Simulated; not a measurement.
# LaSi3Rh: the cell at several levels of theory

Cell and atoms of LaSi3Rh built on the database structure prototype are relaxed in turn with PBE and r2SCAN.

The runs shown are made with an electronic-structure code. PAW datasets, plane waves, zero pressure. No spin polarisation and no zero-point or thermal motion.

2 further runs of the same task are left out: 2 set aside as unsound or not needed.

**The experiment to reproduce.**

LaRhSi₃: measured structural, superconducting and electronic properties

These values refer to the non-centrosymmetric tetragonal phase of LaRhSi₃, space group I4mm, with the BaNiSn₃ structure. Rietveld refinement of X-ray data from a powdered, arc-melted and annealed sample gave a = 4.2694 ± 0.0003 Å and c = 9.8357 ± 0.0010 Å at room temperature [1]. Thermal expansion and zero-point motion make this cell larger than a static one, by roughly a few tenths of a percent in length.

Polycrystalline material made in the same way becomes superconducting at 2.16 ± 0.08 K in zero field, as seen in magnetic susceptibility, resistivity and specific heat [1]. The normal-state specific heat gives an electronic coefficient of 6.04 mJ/(mol K²) per formula unit [1]. The T³ term, fitted between 2.25 and 7 K, corresponds to a Debye temperature of 357 K, counting all atoms in the formula unit [1].

De Haas–van Alphen work on single crystals, quoted from earlier studies, found effective masses up to 1.6 mₑ [1].

The least direct value is the electron-phonon coupling, λ ≈ 0.5, obtained from the transition and Debye temperatures by McMillan's formula with an assumed μ* = 0.13; the source concludes that coupling is weak [1]. A λ of this size would raise the electronic coefficient about 1.5-fold above the bare band value.

Sources

[1] "Specific heat and $\mu$SR study on the noncentrosymmetric superconductor LaRhSi3" (2011, arXiv:1108.0193)

Compared below:

From “Specific heat and \muSR study on the noncentrosymmetric superconductor LaRhSi3”, 2011, arxiv:1108.0193, for a powder of LaSi3Rh at 300 K: lattice constant a 4.2694 ± 0.0003 Å; lattice constant c 9.8357 ± 0.001 Å.

The results are compared with them further down.

**1. The structure to begin with**

Space group I4mm (No. 107), tetragonal; a = 4.270 Å, c = 9.869 Å in the conventional setting, 17.99 Å³ an atom. La has 12 Si at 3.14–3.36 Å and 5 Rh at 3.38–3.40 Å; Si has 1 Rh at 2.39 Å and 4 Si at 2.60 Å and 4 La at 3.14 Å; Si has 2 Rh at 2.38 Å and 2 Si at 2.60 Å and 4 La at 3.17–3.36 Å; Rh has 5 Si at 2.38–2.39 Å and 5 La at 3.38–3.40 Å.

The structure in full:

```cif
data_structure
_symmetry_space_group_name_H-M 'I4mm'
_symmetry_Int_Tables_number 107
_cell_length_a 4.2697
_cell_length_b 4.2697
_cell_length_c 9.8693
_cell_angle_alpha 90.000
_cell_angle_beta 90.000
_cell_angle_gamma 90.000
_cell_volume 179.92
loop_
_atom_site_label
_atom_site_type_symbol
_atom_site_symmetry_multiplicity
_atom_site_Wyckoff_symbol
_atom_site_fract_x
_atom_site_fract_y
_atom_site_fract_z
_atom_site_occupancy
La1 La 2 a 0.50000 0.50000 0.49950 1
Si1 Si 2 a 0.00000 0.00000 0.41193 1
Si2 Si 4 b 0.50000 0.00000 0.26202 1
Rh1 Rh 2 a 0.50000 0.50000 0.15453 1
```

**2. PBE: cell and atoms**

File input.yaml:

```yaml
crystal:
  lattice:
    - [-2.13486789, 2.13486789, 4.93463177]
    - [2.13486789, -2.13486789, 4.93463177]
    - [2.13486789, 2.13486789, -4.93463177]
  atoms:
    - { symbol: La, position: [0.99949889, 0.99949889, 0.0] }
    - { symbol: Si, position: [0.41193168, 0.41193168, 0.0] }
    - { symbol: Si, position: [0.26201892, 0.76201892, 0.5] }
    - { symbol: Si, position: [0.76201892, 0.26201892, 0.5] }
    - { symbol: Rh, position: [0.65453058, 0.65453058, 0.0] }
kpoints:
  mp_grid: { grid: [8, 8, 8] }
hamiltonian:
  xc: pbe
scf:
  occupations: { method: fermi_dirac, width: 0.02 }
relax:
  f_tol: 0.005
  cell: {}
output:
  write_density: true
  write_potential: true
  elf: true
  volumetric_format: npy
```

On the command line:

```sh
$ dft run input.yaml --threads 4 --pin off --max-ram 9216MiB --backend cpu --events-out ev --progress --plain --runs-dir out
```

What it wrote, cut to the lines that bear on the results:

```text
Warning: RAYON_NUM_THREADS=4 ignored (pool sized by the plan → 4); use --threads N
[...]
Pseudopotentials: kind: paw
Pseudopotential: La, paw, valence charge 11, recommended cutoff 420 eV (normal), La.paw
Pseudopotential: Si, paw, valence charge 4, recommended cutoff 420 eV (normal), Si.paw
Pseudopotential: Rh, paw, valence charge 17, recommended cutoff 420 eV (normal), Rh.paw
Functional definition: PBE
[...]
Crystal: 5 atoms, lattice volume = 89.962 Å³
Basis set: ecut = 420 eV, 1753 PW (Γ), exchange–correlation on 80×80×80 points (8 copies of the dense FFT grid, shifted against one another)
Bands: 25, of which v1, the nominal top of the filled ones, is band 20 counted from 1 (19 counted from 0)
Symmetry: 8 space group operations
Space group: I4mm (ITA 107), of the structure as read, at distance tolerance 4.5e-5 Å
k-points: 59 of 512 (time reversal used)
[...]
SCF iter   1: F=—  HF=-14564.610461 eV  |F-HF|=—  |Δ(HF+E_count)|=         —  Δρ=3.50e-3  dr2=1.17e-2  ethr=1.77e-3  ⟨swp⟩=6.3  Hψ=7028  notcnv=0
[...]
relax step   1: F+E_penalty+E_count = -14564.61059812 eV  Δ(F+E_penalty+E_count) = +0.000e0 eV  max|allowed force component| = 7.076e-2 eV/Å  Δτ_max = 0.0000 Å  P = +1.215 GPa  Ω = 89.962 Å³  (7 SCF iters, dr2 threshold 1.00e-7 eV, accepted)
[...]
Free energy (F): -14564.614078 eV
[...]
E sigma→0 (E₀):  -14564.612798 eV
Entropy (-TS):   -0.002559 eV (-0.512 meV/atom)
Fermi energy:    12.780695 eV
[...]
--- Forces (eV/Å), atoms counted from 1 ---
  atom   1  La     0.00000000     0.00000000     0.00026383
  atom   2  Si    -0.00000000    -0.00000000    -0.00091558
  atom   3  Si    -0.00000000     0.00000000     0.00023121
  atom   4  Si     0.00000000     0.00000000     0.00023121
  atom   5  Rh     0.00000000     0.00000000     0.00019008
[...]
--- Stress (GPa, compression-positive) ---
        0.001070       0.000000      -0.000000
        0.000000       0.001070       0.000000
       -0.000000      -0.000000       0.000326
  P = ⅓ Tr σ = 0.0008 GPa (0.008 kbar)
--- Band table (eV; the first three rows and the last of 59) ---
[... band rows left out ...]
[...]
--- Relaxed structure (5 steps of the walk, 5 accepted, 1 SCFs on fresh bases) ---
  F+E_penalty+E_count = -14564.61407767 eV   max|allowed force component| = 9.157e-4 eV/Å   (the final SCF, on the basis selected at the relaxed cell)
  cell:  # Å, volume = 90.8375 Å³
    - [-2.1422452695066494, 2.1422452695066494, 4.948420618162807]
    - [2.1422452695066494, -2.1422452695066494, 4.948420618162807]
    - [2.1422452695066494, 2.1422452695066494, -4.948420618162807]
  atoms:
    - { symbol: La, position: [0.999176036187983, 0.999176036187983, -1.2881445550548565e-33] }
    - { symbol: Si, position: [0.41195021088627787, 0.41195021088627787, -1.7792464500212494e-33] }
    - { symbol: Si, position: [0.26221285386606485, 0.7622128538660651, 0.5000000000000001] }
    - { symbol: Si, position: [0.7622128538660651, 0.26221285386606485, 0.5000000000000001] }
    - { symbol: Rh, position: [0.6544470351936089, 0.6544470351936089, -3.1853123510329514e-34] }
```

Wall time 22 s (4 threads of Arm Neoverse V2, shared host); peak memory 0.49 GiB.

Ionic steps:

```csv
step,energy change (meV/atom),largest force (eV/Å),pressure (GPa),volume (Å³/atom)
1,0.0,0.0708,1.21,17.992
2,-0.6,0.0319,-0.22,18.205
3,-0.6,0.0163,-0.03,18.172
4,-0.7,0.0061,0.01,18.167
5,-0.7,0.0010,0.00,18.167
6,-0.7,0.0009,0.00,18.167
```

The table lists every geometry solved, with passes on a fresh basis, whose energies don't compare exactly with the rows above.

```
                       before   after   change
                a (Å)   4.270   4.284  +0.35 %
                c (Å)   9.869   9.897  +0.28 %
     volume (Å³/atom)  17.992  18.167  +0.97 %
shortest distance (Å)   2.384   2.393  +0.38 %
          space group    I4mm    I4mm     same
```

Axes a, b and c in the maps are those of this run's conventional cell (a, b, c = 4.284, 4.284, 9.897 Å).

Density in a lattice plane of the grid's cell (edges 4.28 and 9.90 Å, at 0.000 of the third edge), which holds La and Si and Rh.

Ten even steps from ' ' (0.06 e/Å³) to '@' (14.34 e/Å³):
```
....              ..
                    
                    
                    
                    
++--              --
@@++..          ..++
==::              ::
                    
                    
                    
                    
                    
                    
                    
                    
                    
                    
....              ..
  ..              ..
```
Columns run along the first of these edges and rows up along the second, over one cell in 10 and 20 even steps from the bottom left corner. Atoms in the plane (fractional): La at (0.00, 1.00), Si at (0.00, 0.41), Si at (0.50, 0.26), Si at (0.50, 0.76), Rh at (0.00, 0.65).

ELF in the same plane.

Ten even steps from ' ' (0.02) to '@' (0.82):
```
**@@@@::..--..::@@@@
@@##--::**%%**::--##
....::++%%@@%%++::..
----++##======##++--
----++%%==**==%%++--
%%##==##%%**%%##==##
@@%%====%%%%%%====%%
%%**----======----**
--------::..::------
@@@@%%++..  ..++%%@@
==++%%**==--==**%%++
**==%%%%%%%%%%%%%%==
==##@@@@@@@@@@@@@@##
****##%%++==++%%##**
----==**--**--**==--
  ..--**##**##**--..
..  ..==##%%##==..  
@@%%--..--==--..--%%
**@@%%..  ..  ..%%@@
  ==@@--      --@@==
```
Columns run along the first of these edges and rows up along the second, over one cell in 10 and 20 even steps from the bottom left corner. Atoms in the plane (fractional): La at (0.00, 1.00), Si at (0.00, 0.41), Si at (0.50, 0.26), Si at (0.50, 0.76), Rh at (0.00, 0.65).

Both are smooth fields of the valence electrons: close to the nuclei they are not physical.

The highest ELF values outside the cores: 0.81 on the Si–Si line, 1.0 Å from Si; 0.78 on the Si–Rh line, 0.9 Å from Si; 0.76 beside Si, off the lines to its neighbours, 0.9 Å from Si.

(Part 1 of 2 ends here.)
